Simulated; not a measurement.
# CdS: further runs on a relaxed guess

The task, for CdS: compute bands, density of states and charges, tighten the relaxation, compute its phonons and get the carriers' masses.

Computed with an electronic-structure code (DFT PBE, scalar-relativistic, plane waves, PAW, unless a step's input says otherwise).

2 further runs of the same task are left out: 1 that didn't finish, 1 set aside as unsound or not needed.

## (1) The system as given

It takes space group Fm-3m (No. 225, cubic). Conventional cell: a = 5.495 Å, b = 5.495 Å, c = 5.495 Å, α = 90.00°, β = 90.00°, γ = 90.00°. Cd (site symmetry m-3m) is surrounded by 6 S at 2.75 Å. S (site symmetry m-3m) is surrounded by 6 Cd at 2.75 Å.

Coordinates:

```cif
data_structure
_symmetry_space_group_name_H-M 'P 1'
_symmetry_Int_Tables_number 1
_cell_length_a 3.8855
_cell_length_b 3.8855
_cell_length_c 3.8855
_cell_angle_alpha 60.000
_cell_angle_beta 60.000
_cell_angle_gamma 60.000
_cell_volume 41.48
loop_
_atom_site_label
_atom_site_type_symbol
_atom_site_fract_x
_atom_site_fract_y
_atom_site_fract_z
_atom_site_occupancy
Cd1 Cd 0.00000 0.00000 0.00000 1
S1 S 0.50000 0.50000 0.50000 1
```

At a tolerance of 0.02 Å it has space group Fm-3m (No. 225); it has 20.74 Å³/atom, an uncorrected energy of -0.52 eV/atom over the elements.

## (2) Static run: bands, density of states and charges

The input, input.yaml:

```yaml
crystal:
  lattice:
    - [0.0, 2.7474986741, 2.7474986741]
    - [2.7474986741, 0.0, 2.7474986741]
    - [2.7474986741, 2.7474986741, 0.0]
  atoms:
    - { symbol: Cd, position: [0.0, 0.0, 0.0] }
    - { symbol: S, position: [0.5, 0.5, 0.5] }
basis:
  ecutwfc: 420
kpoints:
  mp_grid: { grid: [12, 12, 12] }
  band_path:
    path:
      - [[0.0, 0.0, 0.0], [0.5, 0.0, 0.5], [0.625, 0.25, 0.625]]
      - [[0.375, 0.375, 0.75], [0.0, 0.0, 0.0], [0.5, 0.5, 0.5], [0.5, 0.25, 0.75], [0.5, 0.0, 0.5]]
    npoints: 14
hamiltonian:
  xc: pbe
scf:
  occupations: { method: gaussian, width: 0.01 }
  n_extra_bands: 6
output:
  forces: true
  stress: true
  eigenvalues: true
  populations: true
  dos: { projected: true, de: 0.02, nscf_kmesh: { grid: [15, 15, 15] } }
  bader: true
  write_density: true
  write_potential: true
  elf: true
  volumetric_format: npy
```

The run is started by

```bash
$ dft run input.yaml --threads 1 --pin off --max-ram 2560MiB --backend cpu --events-out ev --progress --plain --runs-dir out
```

What it wrote:

```text
Warning: RAYON_NUM_THREADS=1 ignored (pool sized by the plan → 1); use --threads N
scf.n_extra_bands = 6 over 13 filled bands (N_el = 26.0): the run solves 19 bands
Engine: dft, x86_64-unknown-linux-gnu
Pseudopotentials: kind: paw
Pseudopotential: Cd, paw, valence charge 20, recommended cutoff 420 eV (normal), Cd.paw
Pseudopotential: S, paw, valence charge 6, recommended cutoff 420 eV (normal), S.paw
Functional definition: PBE
  parameter kappa = 0.804
  parameter beta = 0.06672455060314922
  exchange = pbe_x(kappa = kappa, mu = beta*pi^2/3)
  correlation = pbe_c(beta = beta)
Crystal: 2 atoms, lattice volume = 41.480 Å³
Basis set: ecut = 420 eV, 869 PW (Γ), exchange–correlation on 54×54×54 points (8 copies of the dense FFT grid, shifted against one another)
Bands: 19, of which v1, the nominal top of the filled ones, is band 13 counted from 1 (12 counted from 0)
Symmetry: 48 space group operations
Space group: Fm-3m (ITA 225), of the structure as read, at distance tolerance 3.5e-5 Å
k-points: 72 of 1728
Non-local potential: Cd, projectors of the file, l = 0: 3, l = 1: 2, l = 2: 2, l = 3: 1
Non-local potential: S, projectors of the file, l = 0: 2, l = 1: 2, l = 2: 2
PAW form: soft (Blöchl's): semilocal exchange-correlation on the pseudo side does not see the compensation charge
PAW one-centre angular grid: Cd, 590 points (default); XC on 64 Gauss nodes
PAW one-centre angular grid: S, 110 points (default); XC on 64 Gauss nodes
Initial density: superposition of atomic densities (neutral atoms: chi_scale 0, normalization atom), corrected by the library's trained network
Initial wavefunctions: pseudopotential atomic-orbital guess
Functional: x = pbe(κ = 0.804, μ = 0.2195149727645171), c = pbe(β = 0.06672455060314922)
SCF iter   1: F=—  HF=-9157.558436 eV  |F-HF|=—  |Δ(HF+E_count)|=         —  Δρ=1.11e-3  dr2=6.39e-4  ethr=1.77e-3  ⟨swp⟩=5.1  Hψ=6673  notcnv=0
preconditioner: auto → none  [insulator: Δε(μ)=0.276 eV  Ē_g=14.284 eV  σ=0.010 eV  W_gap=1.00  n_scr=14 (ndim 8)  ℏωp=24.5 eV  f_vac=0.007  D(μ)=0.00/eV (n_scr^D=0)  ε∞_Penn≈3.9]
SCF iter   2: F=—  HF=-9157.559121 eV  |F-HF|=—  |Δ(HF+E_count)|=   6.85e-4  Δρ=4.69e-4  dr2=9.66e-5  ethr=2.46e-6  ⟨swp⟩=2.1  Hψ=2899  notcnv=0  defer=116
SCF iter   3: F=—  HF=-9157.559151 eV  |F-HF|=—  |Δ(HF+E_count)|=   3.01e-5  Δρ=2.07e-4  dr2=1.45e-5  ethr=3.71e-7  ⟨swp⟩=2.5  Hψ=1855  notcnv=0  defer=116
SCF iter   4: F=—  HF=-9157.559171 eV  |F-HF|=—  |Δ(HF+E_count)|=   2.00e-5  Δρ=1.08e-4  dr2=3.14e-6  ethr=5.56e-8  ⟨swp⟩=2.0  Hψ=1793  notcnv=0  defer=116
SCF iter   5: F=—  HF=-9157.559172 eV  |F-HF|=—  |Δ(HF+E_count)|=   9.13e-7  Δρ=2.05e-5  dr2=1.48e-7  ethr=1.21e-8  ⟨swp⟩=2.5  Hψ=2211  notcnv=0  defer=116
SCF iter   6: F=-9157.559172 eV  HF=-9157.559172 eV  |F-HF|=9.41e-9  |Δ(HF+E_count)|=   6.25e-8  Δρ=4.58e-6  dr2=1.30e-8  ethr=3.85e-10  ⟨swp⟩=11.3  Hψ=8653  notcnv=0
SCF 1 converged in 6 iterations: F = -9157.559172 eV  dr2 = 1.30e-8
NSCF: frozen V_eff on 86 k-points
NSCF: frozen V_eff on 120 k-points
SCF converged after 6 iterations
Free energy (F): -9157.559172 eV
Harris-Foulkes:  -9157.559172 eV  (|F-HF|=9.41e-9)
Internal energy: -9157.559172 eV  (E = F + TS)
E sigma→0 (E₀):  -9157.559172 eV
Fermi energy:    9.608653 eV
--- Per-component energies (eV) ---
  E_band       = -444.632725
  E_kinetic    = 611.091465
  E_local      = -3560.121724  (includes V_loc(G=0)·N_el)
  E_nonlocal   = 63.099174
  E_hartree    = 1648.354762
  E_xc         = -273.426276
  E_vxc        = -308.534578  (∫ρ·V_xc dr)
  E_paw        = -4684.688599  (= ΣΔE_a)
  E_vpaw       = -546.875405  (= ΣTr[D̂ρ^β])
  E_aug_tail   = 0.000016  (compensation charges beyond the density's cutoff)
  E_ewald      = -2961.867989
  E_smearing   = -0.000000  (= −TS)
  E_closure    = 0.000000  (closes the sum)
  Σ components = -9157.559172   (vs F -9157.559172, Δ=0.00e0)
--- Forces (eV/Å), atoms counted from 1 ---
  atom   1  Cd    -0.00000000     0.00000000     0.00000000
  atom   2  S      0.00000000    -0.00000000     0.00000000
  max |Σ_I F_I| component: 6.44e-30 eV/Å
--- Stress (GPa, compression-positive) ---
       -0.002384      -0.000000       0.000000
       -0.000000      -0.002384       0.000000
        0.000000       0.000000      -0.002384
  P = ⅓ Tr σ = -0.0024 GPa (-0.024 kbar)
--- Band table (eV; the first three rows and the last of 72) ---
  k-point 0: bands = ["-92.0800", "-53.1544", "-53.1544", "-53.1544", "-3.2252", "1.8930", "1.8930", "1.8930", "1.8930", "1.8930", "8.7465", "8.7465", "8.7465", "10.3416", "18.6519", "18.6519", "18.6519", "20.6636", "20.8259"]
  k-point 1: bands = ["-92.0800", "-53.1545", "-53.1544", "-53.1544", "-3.1665", "1.8722", "1.8722", "1.8870", "1.9059", "1.9059", "8.1074", "8.7900", "8.7900", "10.9826", "17.9674", "18.5728", "18.5728", "19.9169", "19.9169"]
  k-point 2: bands = ["-92.0800", "-53.1548", "-53.1544", "-53.1544", "-2.9981", "1.8161", "1.8161", "1.8669", "1.9414", "1.9414", "7.0898", "8.9114", "8.9114", "11.9742", "16.9677", "17.8889", "17.8889", "19.7043", "19.7043"]
  k-point 71: bands = ["-92.0799", "-53.1554", "-53.1554", "-53.1550", "-2.2048", "1.7591", "1.8972", "1.8972", "2.1541", "2.6294", "6.3453", "6.3453", "6.6716", "12.8491", "16.1704", "17.0844", "17.0844", "22.2904", "22.2904"]
--- Löwdin populations: 2 sites ---
  site symbol       q [e]
     0     Cd     18.7399
     1      S      7.0822
  spilling = 0.006842 (of n_electrons = 26.000000)
--- Bader charges: 2 sites ---
  site symbol  charge [e]  shift [e]
     0     Cd      0.9327     0.0007
     1      S     -0.9327     0.0007
  estimated error of the sums over rays = 3.5e-4 e
```

Run time: 33 s. Hardware: 1 thread of Intel Xeon at 2.50GHz (Skylake/Cascade Lake), shared host; peak memory 0.36 GiB.

By site:

```csv
atom,Löwdin electrons,Bader charge (e),Bader volume (Å³)
Cd1,18.74,+0.93,17.3
S2,7.08,-0.93,24.1
```

The Löwdin counts miss 0.18 of the 26 electrons, which the atomic orbitals do not span, so they are no charges.

bands.tsv at the labelled points (eV, zero at the valence-band top; the bands nearest the gap):

```tsv
point	band 10	band 11	band 12	band 13	band 14	band 15	band 16	band 17
Γ	-7.58	-0.73	-0.73	-0.73	0.87	9.18	9.18	9.18
X	-6.67	-4.14	-2.08	-2.08	0.26	6.05	9.74	11.15
U	-6.94	-3.56	-3.45	-1.36	2.11	6.57	8.57	8.75
K	-6.94	-3.56	-3.45	-1.36	2.11	6.57	8.57	8.75
Γ	-7.58	-0.73	-0.73	-0.73	0.87	9.18	9.18	9.18
L	-7.38	-4.78	0.00	0.00	3.51	5.89	5.89	6.72
W	-6.85	-3.13	-3.13	-2.80	3.37	6.70	7.61	7.61
X	-6.67	-4.14	-2.08	-2.08	0.26	6.05	9.74	11.15
```

Highest filled and lowest empty level along the path:

```
distance (1/Å)  highest filled (eV)  lowest empty (eV)
          0.00                -0.73               0.87
          0.33                -0.96               2.69
          0.65                -1.52               2.47
          0.98                -2.01               0.52
          1.20                -2.07               0.34
          1.32                -1.94               0.80
          1.43                -1.69               1.44
          1.55                -1.36               2.11
          1.81                -0.50               3.57
          2.15                -0.01               4.30
          2.50                -0.51               2.13
          2.83                -0.72               1.02
          3.11                -0.54               2.63
          3.40                -0.23               3.58
          3.68                -0.01               3.52
          3.92                -0.17               3.97
          4.16                -0.92               3.91
          4.39                -2.07               3.45
          4.60                -2.80               3.31
          4.76                -2.59               2.27
          4.93                -2.25               1.04
          5.09                -2.09               0.30
```

Counts of states by energy window (eV from the valence-band top), total and by projection:

| from | to | total | Cd 5s | Cd 4d | S 3p |
| --- | --- | --- | --- | --- | --- |
| -7 | -6 | 0.29 | 0.00 | 0.25 | 0.01 |
| -6 | -5 | 0.00 | 0.00 | 0.00 | 0.00 |
| -5 | -4 | 0.65 | 0.19 | 0.05 | 0.39 |
| -4 | -3 | 1.24 | 0.25 | 0.06 | 0.85 |
| -3 | -2 | 1.04 | 0.08 | 0.03 | 0.87 |
| -2 | -1 | 1.56 | 0.04 | 0.05 | 1.40 |
| -1 | 0 | 1.50 | 0.01 | 0.07 | 1.37 |
| 0 | 1 | 0.05 | 0.03 | 0.00 | 0.01 |
| 1 | 2 | 0.20 | 0.13 | 0.00 | 0.04 |
| 2 | 3 | 0.44 | 0.24 | 0.00 | 0.11 |
| 3 | 4 | 1.00 | 0.43 | 0.01 | 0.26 |
| 4 | 5 | 0.44 | 0.12 | 0.00 | 0.07 |
| 5 | 6 | 0.84 | 0.07 | 0.00 | 0.06 |

Below -7 eV lie 20 or so more states.

The maps below are laid out on this run's own conventional cell (a, b, c = 5.495, 5.495, 5.495 Å).

Density in a lattice plane of the grid's cell (edges 5.49 and 5.49 Å, at 0.000 of the third edge), which holds Cd and S.

Ten even steps from ' ' (-0.03 e/Å³) to '@' (26.58 e/Å³):
```
##++--..                                  ..--++
::::..                                      ..::
                                                
                                                
                                                
                                                
                                                
                    ..::::::..                  
                  ..--++##++--..                
                  ..==##@@##==..                
                  ..--++##++--..                
                    ..::::::..                  
                                                
                                                
                                                
                                                
                                                
::::..                                      ..::
##++--..                                  ..--++
@@##==..                                  ..==##
```
Columns run along the first of these edges and rows up along the second, over one cell in 24 and 20 even steps from the bottom left corner. Atoms in the plane (fractional): Cd at (0.00, 0.00), Cd at (0.50, 0.50), S at (0.00, 0.50), S at (0.50, 0.00).

ELF in the same plane.

Values, 12 rows by 12 columns:
```
0.63 0.48 0.21 0.25 0.80 0.79 0.53 0.79 0.80 0.25 0.21 0.48
0.27 0.21 0.12 0.15 0.58 0.80 0.84 0.80 0.58 0.15 0.12 0.21
0.26 0.25 0.15 0.07 0.15 0.25 0.26 0.25 0.15 0.07 0.15 0.25
0.84 0.80 0.58 0.15 0.12 0.21 0.27 0.21 0.12 0.15 0.58 0.80
0.53 0.79 0.80 0.25 0.21 0.48 0.63 0.48 0.21 0.25 0.80 0.79
0.02 0.53 0.84 0.26 0.27 0.63 0.92 0.63 0.27 0.26 0.84 0.53
0.53 0.79 0.80 0.25 0.21 0.48 0.63 0.48 0.21 0.25 0.80 0.79
0.84 0.80 0.58 0.15 0.12 0.21 0.27 0.21 0.12 0.15 0.58 0.80
0.26 0.25 0.15 0.07 0.15 0.25 0.26 0.25 0.15 0.07 0.15 0.25
0.27 0.21 0.12 0.15 0.58 0.80 0.84 0.80 0.58 0.15 0.12 0.21
0.63 0.48 0.21 0.25 0.80 0.79 0.53 0.79 0.80 0.25 0.21 0.48
0.92 0.63 0.27 0.26 0.84 0.53 0.02 0.53 0.84 0.26 0.27 0.63
```
Columns run along the first of these edges and rows up along the second, over one cell in 12 and 12 even steps from the bottom left corner. Atoms in the plane (fractional): Cd at (0.00, 0.00), Cd at (0.50, 0.50), S at (0.00, 0.50), S at (0.50, 0.00).

Both are smooth fields of the valence electrons: close to the nuclei they are not physical.

The highest ELF values outside the cores: 0.86 in the shell around S, 0.8 Å from S.

## (3) Variant: mp_grid.shift [0.5, 0.5, 0.5]

The input, input.yaml:

```yaml
crystal:
  lattice:
    - [0.0, 2.7474986741, 2.7474986741]
    - [2.7474986741, 0.0, 2.7474986741]
    - [2.7474986741, 2.7474986741, 0.0]
  atoms:
    - { symbol: Cd, position: [0.0, 0.0, 0.0] }
    - { symbol: S, position: [0.5, 0.5, 0.5] }
basis:
  ecutwfc: 420
kpoints:
  mp_grid: { grid: [12, 12, 12], shift: [0.5, 0.5, 0.5] }
hamiltonian:
  xc: pbe
scf:
  occupations: { method: gaussian, width: 0.01 }
output:
  forces: true
  eigenvalues: true
  stress: true
```

The run is started by

```bash
$ dft run input.yaml --threads 1 --pin off --max-ram 2560MiB --backend cpu --events-out ev --progress --plain --runs-dir out
```

What it wrote, cut to the lines that bear on the results:

```text
Warning: crystal.symmetry: narrowed to the stabiliser of the k-point mesh — unitary ops 48 → 12; excluded 36 operations that carry a point of the 12×12×12 mesh (shift [0.5, 0.5, 0.5]) off the mesh (the run samples exactly the mesh kpoints.mp_grid names, as under crystal.symmetry.detect: [...]
Warning: RAYON_NUM_THREADS=1 ignored (pool sized by the plan → 1); use --threads N
[...]
[... 4 set-up lines as earlier in the session ...]
[...]
Crystal: 2 atoms, lattice volume = 41.480 Å³
Basis set: ecut = 420 eV, 869 PW (Γ), exchange–correlation on 54×54×54 points (8 copies of the dense FFT grid, shifted against one another)
Bands: 17, of which v1, the nominal top of the filled ones, is band 13 counted from 1 (12 counted from 0)
Symmetry: 12 space group operations
k-points: 182 of 1728
[...]
SCF iter   1: F=—  HF=-9157.558413 eV  |F-HF|=—  |Δ(HF+E_count)|=         —  Δρ=1.11e-3  dr2=6.39e-4  ethr=1.77e-3  ⟨swp⟩=5.0  Hψ=15406  notcnv=0
[...]
SCF iter   6: F=-9157.559197 eV  HF=-9157.559197 eV  |F-HF|=5.63e-9  |Δ(HF+E_count)|=   7.96e-8  Δρ=3.47e-6  dr2=7.99e-9  ethr=3.85e-10  ⟨swp⟩=5.0  Hψ=12882  notcnv=0
[...]
SCF converged after 6 iterations
Free energy (F): -9157.559197 eV
[...]
E sigma→0 (E₀):  -9157.559197 eV
Fermi energy:    9.666221 eV
[...]
--- Forces (eV/Å), atoms counted from 1 ---
  atom   1  Cd    -0.00000000     0.00000000     0.00000000
  atom   2  S      0.00000000    -0.00000000     0.00000000
[...]
--- Stress (GPa, compression-positive) ---
       -0.001984      -0.000343      -0.000343
       -0.000343      -0.001984      -0.000343
       -0.000343      -0.000343      -0.001984
  P = ⅓ Tr σ = -0.0020 GPa (-0.020 kbar)
--- Band table (eV; the first three rows and the last of 182) ---
  k-point 0: bands = ["-92.0800", "-53.1544", "-53.1544", "-53.1544", "-3.2105", "1.8877", "1.8877", "1.8916", "1.8963", "1.8963", "8.5447", "8.7575", "8.7575", "10.5442", "18.4338", "18.6428", "18.6429"]
[...]
```

Run time: 14 s. Hardware: 1 thread of Intel Xeon at 2.50GHz (Skylake/Cascade Lake), shared host; peak memory 0.41 GiB.

```csv
run,ending,energy change,pressure (GPa),gap (eV),force (eV/Å),cycles,time
step 2,converged,0,0.0,0.26,0.00,6,33 s
variant,converged,0.0 meV/atom,0.0,0.38,0.00,6,14 s
```

Changing the k-point mesh moves the energy by 0.0 meV/atom, and the gap on the mesh goes from 0.26 to 0.38 eV. Sampling errors of the energy have no fixed sign. A gap read on a mesh depends on which points the mesh holds, and a coarse mesh shifts the density too.

## (4) A stricter relaxation, on the response runs' mesh and smearing

The input, input.yaml:

```yaml
crystal:
  lattice:
    - [0.0, 2.7474986741, 2.7474986741]
    - [2.7474986741, 0.0, 2.7474986741]
    - [2.7474986741, 2.7474986741, 0.0]
  atoms:
    - { symbol: Cd, position: [0.0, 0.0, 0.0] }
    - { symbol: S, position: [0.5, 0.5, 0.5] }
basis:
  ecutwfc: 420
kpoints:
  mp_grid: { grid: [12, 12, 12] }
hamiltonian:
  xc: pbe
scf:
  occupations: { method: fixed }
output:
  forces: true
  stress: true
  eigenvalues: true
relax:
  adjacent_minimum: "off"
  f_tol: 0.001
  max_steps: 60
  cell: { stress_tol: 0.01 }
```

The run is started by

```bash
$ dft run input.yaml --threads 1 --pin off --max-ram 2560MiB --backend cpu --events-out ev --progress --plain --runs-dir out
```

What it wrote, cut to the lines that bear on the results:

```text
Warning: RAYON_NUM_THREADS=1 ignored (pool sized by the plan → 1); use --threads N
[...]
[... 4 set-up lines as earlier in the session ...]
[...]
Crystal: 2 atoms, lattice volume = 41.480 Å³
Basis set: ecut = 420 eV, 869 PW (Γ), exchange–correlation on 54×54×54 points (8 copies of the dense FFT grid, shifted against one another)
Bands: 17, of which v1, the nominal top of the filled ones, is band 13 counted from 1 (12 counted from 0)
[... 2 set-up lines as earlier in the session ...]
k-points: 72 of 1728
[...]
SCF iter   1: F=—  HF=-9157.558387 eV  |F-HF|=—  |Δ(HF+E_count)|=         —  Δρ=1.11e-3  dr2=6.41e-4  ethr=1.77e-3  ⟨swp⟩=4.5  Hψ=5119  notcnv=0  defer=132
[...]
  atom   2  S     -0.00000000     0.00000000     0.00000000
[...]
--- Stress (GPa, compression-positive) ---
       -0.002394      -0.000000       0.000000
       -0.000000      -0.002394       0.000000
        0.000000       0.000000      -0.002394
  P = ⅓ Tr σ = -0.0024 GPa (-0.024 kbar)
--- Band table (eV; the first three rows and the last of 72) ---
  k-point 0: bands = ["-92.0800", "-53.1544", "-53.1544", "-53.1544", "-3.2253", "1.8930", "1.8930", "1.8931", "1.8931", "1.8931", "8.7464", "8.7464", "8.7464", "10.3416", "18.6519", "18.6519", "18.6519"]
[...]
--- Relaxed structure (1 steps of the walk, 1 accepted, 1 SCFs on fresh bases) ---
  F+E_penalty+E_count = -9157.55917160 eV   max|allowed force component| = 2.787e-29 eV/Å   (the final SCF, on the basis selected at the relaxed cell)
  cell:  # Å, volume = 41.4804 Å³
    - [0.0, 2.7474986741, 2.7474986741]
    - [2.7474986741, 0.0, 2.7474986741]
    - [2.7474986741, 2.7474986741, 0.0]
  atoms:
    - { symbol: Cd, position: [0.0, 0.0, 0.0] }
    - { symbol: S, position: [0.5000000000000001, 0.5000000000000001, 0.5000000000000001] }
```

It took 13 s on 1 thread of Intel Xeon at 2.50GHz (Skylake/Cascade Lake), shared host; peak memory 0.37 GiB.

Step by step:

```csv
step,E - E(step 1) (eV/cell),largest force component (eV/Å),pressure (GPa),volume (Å³)
1,0.0000,0.0000,0.00,41.48
2,0.0000,0.0000,0.00,41.48
```

Step 1 is the start. Step 2 repeats the geometry before it on a plane-wave basis chosen anew for that cell, so its energy need not be comparable with the rows above.

Lengths and angles in the start's conventional setting:

|  | before | after | change |
| --- | --- | --- | --- |
| a (Å) | 5.495 | 5.495 | 0.0 % |
| b (Å) | 5.495 | 5.495 | 0.0 % |
| c (Å) | 5.495 | 5.495 | 0.0 % |
| volume (Å³/atom) | 20.74 | 20.74 | 0.0 % |
| shortest distance (Å) | 2.747 | 2.747 | 0.0 % |
| space group (0.01 Å) | Fm-3m | Fm-3m | same |

Forces and stress were held to the start's 48 operations: a distortion of lower symmetry was not tested.

(Part 1 of 2 ends here.)
